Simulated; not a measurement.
**Ta: biaxial against axial strain**

This session takes Ta and sets out to map the energy over biaxial and axial strain.

Computed with an electronic-structure code (DFT PBE, scalar-relativistic, plane waves, PAW, unless a step's input says otherwise).

## 1. The structure to begin with

It takes space group Im-3m (No. 229, cubic). The conventional cell has a = 3.303 Å, b = 3.303 Å, c = 3.303 Å, α = 90.00°, β = 90.00°, γ = 90.00°. Around Ta (site symmetry m-3m) lie 8 Ta at 2.86 Å.

Structure file:

```xyz
1
Lattice="-1.6513 1.6513 1.6513 1.6513 -1.6513 1.6513 1.6513 1.6513 -1.6513" Properties=species:S:1:pos:R:3 pbc="T T T"
Ta    0.0000    0.0000    0.0000
```

No relaxation comes first: the listed cell is the starting point.

## 2. Zero of energy

Reference values: F = -9932.2559 eV; pressure 3.14 GPa; largest force 0.000 eV/Å; gap on the mesh none (metal). It was computed beforehand with the settings of the runs below.

## 3. The scan: biaxial against axial strain

The cell is strained by p along both x and y and by q along z, with fractional coordinates fixed.

## 4. Point p = -0.030, q = -0.030

input.yaml

```yaml
crystal:
  lattice:
    - [-1.6017416, 1.6017416, 1.6017416]
    - [1.6017416, -1.6017416, 1.6017416]
    - [1.6017416, 1.6017416, -1.6017416]
  atoms:
    - { symbol: Ta, position: [0.0, 0.0, 0.0] }
basis:
  ecutwfc: 420
kpoints:
  mp_grid: { grid: [20, 20, 20] }
hamiltonian:
  xc: pbe
scf:
  occupations: { method: gaussian, width: 0.15 }
output:
  forces: true
  stress: true
  eigenvalues: true
```

Command:

```
> dft run input.yaml --threads 1 --pin off --max-ram 2560MiB --backend cpu --events-out ev --progress --plain --runs-dir out
```

Standard output, cut to the lines that bear on the results:

```text
Warning: RAYON_NUM_THREADS=1 ignored (pool sized by the plan → 1); use --threads N
[...]
Pseudopotentials: kind: paw
Pseudopotential: Ta, paw, valence charge 13, recommended cutoff 420 eV (normal), Ta.paw
Functional definition: PBE
[...]
Crystal: 1 atoms, lattice volume = 16.438 Å³
Basis set: ecut = 420 eV, 321 PW (Γ), exchange–correlation on 40×40×40 points (8 copies of the dense FFT grid, shifted against one another)
Bands: 11, of which v1, the nominal top of the filled ones, is band 7 counted from 1 (6 counted from 0)
Symmetry: 48 space group operations
Space group: Im-3m (ITA 229), of the structure as read, at distance tolerance 2.5e-5 Å
k-points: 256 of 8000
[...]
SCF iter   6: F=-9932.122363 eV  HF=-9932.122363 eV  |F-HF|=3.82e-11  |Δ(HF+E_count)|=   1.05e-9  Δρ=8.85e-7  dr2=4.82e-11  ethr=3.46e-11  ⟨swp⟩=2.5  Hψ=9280  notcnv=0
[...]
SCF converged after 6 iterations
Free energy (F): -9932.122363 eV
[...]
E sigma→0 (E₀):  -9932.115583 eV
Entropy (-TS):   -0.013561 eV (-13.561 meV/atom)
Fermi energy:    20.649554 eV
[...]
--- Forces (eV/Å), atoms counted from 1 ---
  atom   1  Ta     0.00000000     0.00000000     0.00000000
[...]
--- Stress (GPa, compression-positive) ---
       25.571262       0.000000      -0.000000
        0.000000      25.571262      -0.000000
        0.000000       0.000000      25.571262
  P = ⅓ Tr σ = 25.5713 GPa (255.713 kbar)
--- Band table (eV; the first three rows and the last of 256) ---
  k-point 0: bands = ["-46.1973", "-12.0033", "-12.0033", "-12.0033", "12.4259", "21.3795", "21.3795", "21.3795", "24.9865", "24.9865", "35.6459"]
[...]
```

Wall time 1.7 s (1 thread of Intel Xeon Platinum 8488C (Sapphire Rapids), shared host); peak memory 0.38 GiB.

## 5. p = -0.030, q = 0.000

input.yaml: that of step 4 with these lines changed.

```diff
@@ -2,5 +2,5 @@
   lattice:
-    - [-1.6017416, 1.6017416, 1.6017416]
-    - [1.6017416, -1.6017416, 1.6017416]
-    - [1.6017416, 1.6017416, -1.6017416]
+    - [-1.6017416, 1.6017416, 1.65128]
+    - [1.6017416, -1.6017416, 1.65128]
+    - [1.6017416, 1.6017416, -1.65128]
   atoms:
```

Command:

```
> dft run input.yaml --threads 1 --pin off --max-ram 2560MiB --backend cpu --events-out ev --progress --plain --runs-dir out
```

Standard output, cut to the lines that bear on the results:

```text
[...]
SCF converged after 6 iterations
Free energy (F): -9932.185502 eV
[...]
E sigma→0 (E₀):  -9932.178493 eV
Entropy (-TS):   -0.014018 eV (-14.018 meV/atom)
Fermi energy:    19.960561 eV
[...]
--- Forces (eV/Å), atoms counted from 1 ---
  atom   1  Ta    -0.00000000     0.00000000    -0.00000000
[...]
--- Stress (GPa, compression-positive) ---
       18.751411       0.000000      -0.000000
        0.000000      18.751411      -0.000000
       -0.000000       0.000000      14.572026
  P = ⅓ Tr σ = 17.3583 GPa (173.583 kbar)
--- Band table (eV; the first three rows and the last of 641) ---
  k-point 0: bands = ["-46.9546", "-12.8178", "-12.8122", "-12.8122", "11.8435", "20.5710", "20.5710", "20.9785", "23.8965", "24.4654", "34.4743"]
[...]
```

Run time: 3.9 s. Hardware: 1 thread of Intel Xeon Platinum 8488C (Sapphire Rapids), shared host; peak memory 0.44 GiB.

## 6. At p = -0.030, q = 0.030

input.yaml: that of step 5 with these lines changed.

```diff
@@ -2,5 +2,5 @@
   lattice:
-    - [-1.6017416, 1.6017416, 1.65128]
-    - [1.6017416, -1.6017416, 1.65128]
-    - [1.6017416, 1.6017416, -1.65128]
+    - [-1.6017416, 1.6017416, 1.7008184]
+    - [1.6017416, -1.6017416, 1.7008184]
+    - [1.6017416, 1.6017416, -1.7008184]
   atoms:
```

Command:

```
> dft run input.yaml --threads 1 --pin off --max-ram 2560MiB --backend cpu --events-out ev --progress --plain --runs-dir out
```

Standard output, cut to the lines that bear on the results:

```text
[...]
SCF converged after 6 iterations
Free energy (F): -9932.216885 eV
[...]
E sigma→0 (E₀):  -9932.209674 eV
Entropy (-TS):   -0.014421 eV (-14.421 meV/atom)
Fermi energy:    19.327698 eV
[...]
--- Forces (eV/Å), atoms counted from 1 ---
  atom   1  Ta    -0.00000000     0.00000000    -0.00000000
[...]
--- Stress (GPa, compression-positive) ---
       12.707183       0.000000       0.000000
        0.000000      12.707183       0.000000
        0.000000       0.000000       5.507896
  P = ⅓ Tr σ = 10.3074 GPa (103.074 kbar)
--- Band table (eV; the first three rows and the last of 641) ---
  k-point 0: bands = ["-47.6754", "-13.5871", "-13.5786", "-13.5786", "11.2992", "19.8344", "19.8344", "20.5930", "22.8741", "23.9188", "33.4016"]
[...]
```

Run time: 3.9 s. Hardware: 1 thread of Intel Xeon Platinum 8488C (Sapphire Rapids), shared host; peak memory 0.46 GiB.

## 7. Point p = 0.000, q = -0.030

input.yaml

```yaml
crystal:
  lattice:
    - [-1.65128, 1.65128, 1.6017416]
    - [1.65128, -1.65128, 1.6017416]
    - [1.65128, 1.65128, -1.6017416]
  atoms:
    - { symbol: Ta, position: [0.0, 0.0, 0.0] }
basis:
  ecutwfc: 420
kpoints:
  mp_grid: { grid: [20, 20, 20] }
hamiltonian:
  xc: pbe
scf:
  occupations: { method: gaussian, width: 0.15 }
output:
  forces: true
  stress: true
  eigenvalues: true
  write_density: true
  write_potential: true
  elf: true
  volumetric_format: npy
```

Command:

```
> dft run input.yaml --threads 1 --pin off --max-ram 2560MiB --backend cpu --events-out ev --progress --plain --runs-dir out
```

Standard output:

```text
Warning: RAYON_NUM_THREADS=1 ignored (pool sized by the plan → 1); use --threads N
Engine: dft, x86_64-unknown-linux-gnu
[... 3 set-up lines as earlier in the session ...]
  parameter kappa = 0.804
  parameter beta = 0.06672455060314922
  exchange = pbe_x(kappa = kappa, mu = beta*pi^2/3)
  correlation = pbe_c(beta = beta)
Crystal: 1 atoms, lattice volume = 17.470 Å³
Basis set: ecut = 420 eV, 353 PW (Γ), exchange–correlation on 40×40×40 points (8 copies of the dense FFT grid, shifted against one another)
Bands: 11, of which v1, the nominal top of the filled ones, is band 7 counted from 1 (6 counted from 0)
Symmetry: 16 space group operations
Space group: I4/mmm (ITA 139), of the structure as read, at distance tolerance 2.6e-5 Å
k-points: 641 of 8000
Non-local potential: Ta, projectors of the file, l = 0: 3, l = 1: 2, l = 2: 2, l = 3: 1
PAW form: soft (Blöchl's): semilocal exchange-correlation on the pseudo side does not see the compensation charge
PAW one-centre angular grid: Ta, 590 points (default); XC on 64 Gauss nodes
Initial density: superposition of atomic densities (neutral atoms: chi_scale 0, normalization atom), corrected by the library's trained network
Initial wavefunctions: pseudopotential atomic-orbital guess
Functional: x = pbe(κ = 0.804, μ = 0.2195149727645171), c = pbe(β = 0.06672455060314922)
SCF iter   1: F=—  HF=-9932.229768 eV  |F-HF|=—  |Δ(HF+E_count)|=         —  Δρ=2.17e-3  dr2=2.30e-4  ethr=1.77e-3  ⟨swp⟩=5.1  Hψ=38430  notcnv=0
preconditioner: auto → none  [metal: Δε(μ)=0.000 eV  Ē_g=8.578 eV  σ=0.150 eV  W_gap=0.00  n_scr=0 (ndim 8)  ℏωp=19.9 eV  f_vac=0.000  D(μ)=1.29/eV (n_scr^D=12)]
SCF iter   2: F=—  HF=-9932.229678 eV  |F-HF|=—  |Δ(HF+E_count)|=   8.93e-5  Δρ=1.00e-3  dr2=4.69e-5  ethr=1.77e-6  ⟨swp⟩=2.3  Hψ=15795  notcnv=0
SCF iter   3: F=—  HF=-9932.229743 eV  |F-HF|=—  |Δ(HF+E_count)|=   6.49e-5  Δρ=1.68e-4  dr2=1.18e-6  ethr=3.61e-7  ⟨swp⟩=2.2  Hψ=8540  notcnv=0
iter 4 did not close the SCF: its close was put off for the readings that it lacked (scf_convergence_deferred on its scf_iter line)
SCF iter   4: F=-9932.229745 eV  HF=-9932.229745 eV  |F-HF|=1.28e-8  |Δ(HF+E_count)|=   1.24e-6  Δρ=2.46e-5  dr2=3.37e-8  ethr=9.05e-9  ⟨swp⟩=2.1  Hψ=10994  notcnv=0
iter 5 did not close the SCF: its close was put off for the readings that it lacked (scf_convergence_deferred on its scf_iter line)
SCF iter   5: F=-9932.229745 eV  HF=-9932.229745 eV  |F-HF|=1.34e-9  |Δ(HF+E_count)|=   6.98e-9  Δρ=8.21e-6  dr2=2.95e-9  ethr=2.59e-10  ⟨swp⟩=2.0  Hψ=8278  notcnv=0
SCF iter   6: F=-9932.229745 eV  HF=-9932.229745 eV  |F-HF|=7.28e-12  |Δ(HF+E_count)|=   1.07e-9  Δρ=2.43e-7  dr2=2.20e-12  ethr=2.27e-11  ⟨swp⟩=5.4  Hψ=32526  notcnv=0
SCF 1 converged in 6 iterations: F = -9932.229745 eV  dr2 = 2.20e-12
SCF converged after 6 iterations
Free energy (F): -9932.229745 eV
Harris-Foulkes:  -9932.229745 eV  (|F-HF|=7.28e-12)
Internal energy: -9932.215301 eV  (E = F + TS)
E sigma→0 (E₀):  -9932.222523 eV
Entropy (-TS):   -0.014443 eV (-14.443 meV/atom)
Fermi energy:    19.290286 eV
--- Per-component energies (eV) ---
  E_band       = -94.494763
  E_kinetic    = 367.394582
  E_local      = -529.966196  (includes V_loc(G=0)·N_el)
  E_nonlocal   = 15.261768
  E_hartree    = 185.427399
  E_xc         = -218.963179
  E_vxc        = -204.721259  (∫ρ·V_xc dr)
  E_paw        = -8396.902406  (= ΣΔE_a)
  E_vpaw       = -113.318624  (= ΣTr[D̂ρ^β])
  E_aug_tail   = 0.000152  (compensation charges beyond the density's cutoff)
  E_ewald      = -1354.467421
  E_smearing   = -0.014443  (= −TS)
  E_closure    = 0.000000  (closes the sum)
  Σ components = -9932.229745   (vs F -9932.229745, Δ=0.00e0)
--- Forces (eV/Å), atoms counted from 1 ---
  atom   1  Ta    -0.00000000     0.00000000    -0.00000000
  max |Σ_I F_I| component: 4.93e-32 eV/Å
--- Stress (GPa, compression-positive) ---
        8.598232       0.000000       0.000000
        0.000000       8.598232      -0.000000
        0.000000      -0.000000      12.564851
  P = ⅓ Tr σ = 9.9204 GPa (99.204 kbar)
--- Band table (eV; the first three rows and the last of 641) ---
  k-point 0: bands = ["-47.7001", "-13.6098", "-13.6098", "-13.6017", "11.2828", "19.7662", "20.1749", "20.1749", "23.1187", "23.6872", "33.8635"]
  k-point 1: bands = ["-47.6970", "-13.6446", "-13.6117", "-13.6095", "11.3965", "19.7535", "20.1035", "20.2872", "22.9927", "23.6774", "33.9721"]
  k-point 2: bands = ["-47.6878", "-13.7449", "-13.6408", "-13.6087", "11.7273", "19.6953", "19.9035", "20.6213", "22.7063", "23.6546", "34.2588"]
  k-point 640: bands = ["-47.4698", "-14.5356", "-14.5356", "-14.4507", "15.2597", "15.3511", "26.3489", "26.3489", "26.4795", "27.9266", "27.9266"]
```

Run time: 5.5 s. Hardware: 1 thread of Intel Xeon Platinum 8488C (Sapphire Rapids), shared host; peak memory 0.46 GiB.

Axes a, b and c in the maps are those of this run's conventional cell (a, b, c = 3.303, 3.303, 3.203 Å).

Density in a lattice plane of the grid's cell (edges 3.30 and 3.20 Å, at 0.000 of the third edge), which holds Ta.

Values in e/Å³, 12 rows by 12 columns:
```
4.09 4.31 3.25 1.24 0.36 0.25 0.23 0.25 0.36 1.24 3.25 4.31
3.75 3.27 1.95 0.74 0.31 0.25 0.24 0.25 0.31 0.74 1.95 3.27
1.60 1.29 0.72 0.39 0.28 0.25 0.24 0.25 0.28 0.39 0.71 1.29
0.49 0.43 0.35 0.29 0.26 0.24 0.24 0.24 0.26 0.29 0.35 0.43
0.27 0.27 0.26 0.25 0.24 0.23 0.23 0.24 0.24 0.25 0.26 0.27
0.24 0.24 0.25 0.25 0.24 0.23 0.23 0.23 0.24 0.25 0.25 0.24
0.27 0.27 0.26 0.25 0.24 0.24 0.23 0.23 0.24 0.25 0.26 0.27
0.49 0.43 0.35 0.29 0.26 0.24 0.24 0.24 0.26 0.29 0.35 0.43
1.60 1.29 0.71 0.39 0.28 0.25 0.24 0.25 0.28 0.39 0.72 1.29
3.75 3.27 1.95 0.74 0.31 0.25 0.24 0.25 0.31 0.74 1.95 3.27
4.09 4.31 3.25 1.24 0.36 0.25 0.23 0.25 0.36 1.24 3.25 4.31
3.10 4.15 3.78 1.51 0.38 0.25 0.23 0.25 0.38 1.51 3.78 4.15
```
Columns run along the first of these edges and rows up along the second, over one cell in 12 and 12 even steps from the bottom left corner. Atoms in the plane (fractional): Ta at (0.00, 0.00).

ELF in the same plane.

Ten even steps from ' ' (0.00) to '@' (0.71):
```
..::++%%@@%%**--..::--++++++--::..--**%%@@%%++::
++**%%@@@@%%++--::--==++**++==--::--++%%@@@@%%**
%%@@@@@@@@**==::::--++******++--::::==**@@@@@@@@
@@@@@@%%##++--::--==++**##**++==--::--==##%%@@@@
####**++==------==++**######**++==--::--==++**##
--------::----==++****######****++==----::------
::::::::--==++++******************++++==--::::::
::----====++****##**************##****++====----
======++****######******++******######****++====
++++++**##########****++++++****##########**++++
======++****######******++******######****++====
::----====++****##**************##****++====----
::::::::--==++++******************++++==--::::::
--------::----==++****######****++==----::------
####**++==--::--==++**######**++==------==++**##
@@@@@@%%##==--::--==++**##**++==--::--++##%%@@@@
%%@@@@@@@@**==::::--++******++--::::==**@@@@@@@@
++**%%@@@@%%++--::--==++**++==--::--++%%@@@@%%**
..::++%%@@%%**--..::--++++++--::..--**%%@@%%++::
  ..==##@@%%**--..::--==++==--::..--**%%@@##==..
```
Columns run along the first of these edges and rows up along the second, over one cell in 24 and 20 even steps from the bottom left corner. Atoms in the plane (fractional): Ta at (0.00, 0.00).

Both are smooth fields of the valence electrons: close to the nuclei they are not physical.

Maxima of ELF outside the ion cores: 0.55 between the atoms, 1.8 Å from Ta.

## 8. Point p = 0.000, q = 0.030

input.yaml

```yaml
crystal:
  lattice:
    - [-1.65128, 1.65128, 1.7008184]
    - [1.65128, -1.65128, 1.7008184]
    - [1.65128, 1.65128, -1.7008184]
  atoms:
    - { symbol: Ta, position: [0.0, 0.0, 0.0] }
basis:
  ecutwfc: 420
kpoints:
  mp_grid: { grid: [20, 20, 20] }
hamiltonian:
  xc: pbe
scf:
  occupations: { method: gaussian, width: 0.15 }
output:
  forces: true
  stress: true
  eigenvalues: true
```

Command:

```
> dft run input.yaml --threads 1 --pin off --max-ram 2560MiB --backend cpu --events-out ev --progress --plain --runs-dir out
```

Standard output, cut to the lines that bear on the results:

```text
Warning: RAYON_NUM_THREADS=1 ignored (pool sized by the plan → 1); use --threads N
[...]
[... 3 set-up lines as earlier in the session ...]
[...]
Crystal: 1 atoms, lattice volume = 18.551 Å³
Basis set: ecut = 420 eV, 369 PW (Γ), exchange–correlation on 40×40×40 points (8 copies of the dense FFT grid, shifted against one another)
[...]
Fermi energy:    18.025588 eV
[...]
--- Forces (eV/Å), atoms counted from 1 ---
  atom   1  Ta     0.00000000     0.00000000     0.00000000
[...]
--- Stress (GPa, compression-positive) ---
       -1.552258       0.000000      -0.000000
        0.000000      -1.552258      -0.000000
        0.000000       0.000000      -4.722593
  P = ⅓ Tr σ = -2.6090 GPa (-26.090 kbar)
--- Band table (eV; the first three rows and the last of 641) ---
  k-point 0: bands = ["-49.1285", "-15.1179", "-15.1122", "-15.1122", "10.2382", "18.6480", "18.6480", "19.0027", "21.6777", "22.1623", "32.1972"]
[...]
```

Wall time 4.2 s (1 thread of Intel Xeon Platinum 8488C (Sapphire Rapids), shared host); peak memory 0.46 GiB.

## 9. Point p = 0.030, q = -0.030

input.yaml

```yaml
crystal:
  lattice:
    - [-1.7008184, 1.7008184, 1.6017416]
    - [1.7008184, -1.7008184, 1.6017416]
    - [1.7008184, 1.7008184, -1.6017416]
  atoms:
    - { symbol: Ta, position: [0.0, 0.0, 0.0] }
basis:
  ecutwfc: 420
kpoints:
  mp_grid: { grid: [20, 20, 20] }
hamiltonian:
  xc: pbe
scf:
  occupations: { method: gaussian, width: 0.15 }
output:
  forces: true
  stress: true
  eigenvalues: true
  write_density: true
  write_potential: true
  elf: true
  volumetric_format: npy
```

Command:

```
> dft run input.yaml --threads 1 --pin off --max-ram 2560MiB --backend cpu --events-out ev --progress --plain --runs-dir out
```

Standard output, cut to the lines that bear on the results:

```text
[...]
SCF converged after 6 iterations
Free energy (F): -9932.242585 eV
[...]
E sigma→0 (E₀):  -9932.234675 eV
Entropy (-TS):   -0.015820 eV (-15.820 meV/atom)
Fermi energy:    18.057427 eV
[...]
--- Forces (eV/Å), atoms counted from 1 ---
  atom   1  Ta    -0.00000000     0.00000000     0.00000000
[...]
--- Stress (GPa, compression-positive) ---
       -3.995035      -0.000000      -0.000000
       -0.000000      -3.995035      -0.000000
        0.000000       0.000000       1.555643
  P = ⅓ Tr σ = -2.1448 GPa (-21.448 kbar)
--- Band table (eV; the first three rows and the last of 641) ---
  k-point 0: bands = ["-49.1066", "-15.0961", "-15.0961", "-15.0810", "10.2536", "18.3035", "19.0661", "19.0661", "21.3924", "22.4383", "32.2263"]
[...]
```

Run time: 6.2 s. Hardware: 1 thread of Intel Xeon Platinum 8488C (Sapphire Rapids), shared host; peak memory 0.47 GiB.

Axes a, b and c in the maps are those of this run's conventional cell (a, b, c = 3.402, 3.402, 3.203 Å).

Density in a lattice plane of the grid's cell (edges 3.40 and 3.20 Å, at 0.000 of the third edge), which holds Ta.

Values in e/Å³, 12 rows by 12 columns:
```
4.08 4.29 3.11 1.10 0.31 0.22 0.21 0.22 0.31 1.10 3.11 4.29
3.75 3.23 1.84 0.66 0.28 0.22 0.21 0.22 0.28 0.66 1.84 3.23
1.60 1.26 0.67 0.36 0.25 0.22 0.21 0.22 0.25 0.36 0.67 1.26
0.48 0.42 0.33 0.27 0.23 0.22 0.21 0.22 0.23 0.27 0.33 0.42
0.26 0.26 0.25 0.24 0.22 0.21 0.21 0.21 0.23 0.24 0.25 0.26
0.23 0.23 0.23 0.23 0.22 0.21 0.21 0.21 0.22 0.23 0.23 0.23
0.26 0.26 0.25 0.24 0.23 0.21 0.21 0.21 0.22 0.24 0.25 0.26
0.48 0.42 0.33 0.27 0.23 0.22 0.21 0.22 0.23 0.27 0.33 0.42
1.60 1.26 0.67 0.36 0.25 0.22 0.21 0.22 0.25 0.36 0.67 1.26
3.75 3.23 1.84 0.66 0.28 0.22 0.21 0.22 0.28 0.66 1.84 3.23
4.08 4.29 3.11 1.10 0.31 0.22 0.21 0.22 0.31 1.10 3.11 4.29
3.09 4.16 3.64 1.34 0.33 0.22 0.21 0.22 0.33 1.34 3.64 4.16
```
Columns run along the first of these edges and rows up along the second, over one cell in 12 and 12 even steps from the bottom left corner. Atoms in the plane (fractional): Ta at (0.00, 0.00).

ELF in the same plane.

Values, 12 rows by 12 columns:
```
0.28 0.52 0.71 0.39 0.14 0.31 0.45 0.31 0.14 0.39 0.71 0.52
0.66 0.69 0.59 0.27 0.20 0.39 0.50 0.39 0.20 0.27 0.59 0.69
0.54 0.47 0.29 0.21 0.32 0.47 0.53 0.47 0.32 0.21 0.29 0.47
0.19 0.19 0.22 0.33 0.45 0.50 0.50 0.50 0.45 0.33 0.22 0.19
0.24 0.28 0.39 0.49 0.52 0.48 0.45 0.48 0.52 0.49 0.39 0.28
0.37 0.41 0.51 0.56 0.54 0.47 0.43 0.47 0.54 0.56 0.51 0.41
0.24 0.28 0.39 0.49 0.52 0.48 0.45 0.48 0.52 0.49 0.39 0.28
0.19 0.19 0.22 0.33 0.45 0.50 0.50 0.50 0.45 0.33 0.22 0.19
0.54 0.47 0.29 0.21 0.32 0.47 0.53 0.47 0.32 0.21 0.29 0.47
0.66 0.69 0.59 0.27 0.20 0.39 0.50 0.39 0.20 0.27 0.59 0.69
0.28 0.52 0.71 0.39 0.14 0.31 0.45 0.31 0.14 0.39 0.71 0.52
0.00 0.32 0.71 0.43 0.13 0.27 0.43 0.27 0.13 0.43 0.71 0.32
```
Columns run along the first of these edges and rows up along the second, over one cell in 12 and 12 even steps from the bottom left corner. Atoms in the plane (fractional): Ta at (0.00, 0.00).

Both are smooth fields of the valence electrons: close to the nuclei they are not physical.

Outside the cores ELF peaks at 0.56 between the atoms, 1.9 Å from Ta.

## 10. p = 0.030, q = 0.000

input.yaml

```yaml
crystal:
  lattice:
    - [-1.7008184, 1.7008184, 1.65128]
    - [1.7008184, -1.7008184, 1.65128]
    - [1.7008184, 1.7008184, -1.65128]
  atoms:
    - { symbol: Ta, position: [0.0, 0.0, 0.0] }
basis:
  ecutwfc: 420
kpoints:
  mp_grid: { grid: [20, 20, 20] }
hamiltonian:
  xc: pbe
scf:
  occupations: { method: gaussian, width: 0.15 }
output:
  forces: true
  stress: true
  eigenvalues: true
```

Command:

```
> dft run input.yaml --threads 1 --pin off --max-ram 2560MiB --backend cpu --events-out ev --progress --plain --runs-dir out
```

Standard output, cut to the lines that bear on the results:

```text
[...]
SCF converged after 6 iterations
Free energy (F): -9932.234501 eV
[...]
E sigma→0 (E₀):  -9932.226701 eV
Entropy (-TS):   -0.015599 eV (-15.599 meV/atom)
Fermi energy:    17.429092 eV
[...]
--- Forces (eV/Å), atoms counted from 1 ---
  atom   1  Ta    -0.00000000    -0.00000000    -0.00000000
[...]
--- Stress (GPa, compression-positive) ---
       -8.689834       0.000000       0.000000
        0.000000      -8.689834      -0.000000
        0.000000      -0.000000      -5.948159
  P = ⅓ Tr σ = -7.7759 GPa (-77.759 kbar)
--- Band table (eV; the first three rows and the last of 641) ---
  k-point 0: bands = ["-49.8130", "-15.8332", "-15.8332", "-15.8262", "9.7513", "17.9235", "18.2791", "18.2791", "20.9713", "21.4560", "31.6418"]
[...]
```

Wall time 4.6 s (1 thread of Intel Xeon Platinum 8488C (Sapphire Rapids), shared host); peak memory 0.47 GiB.

[end of part 1 of 3]
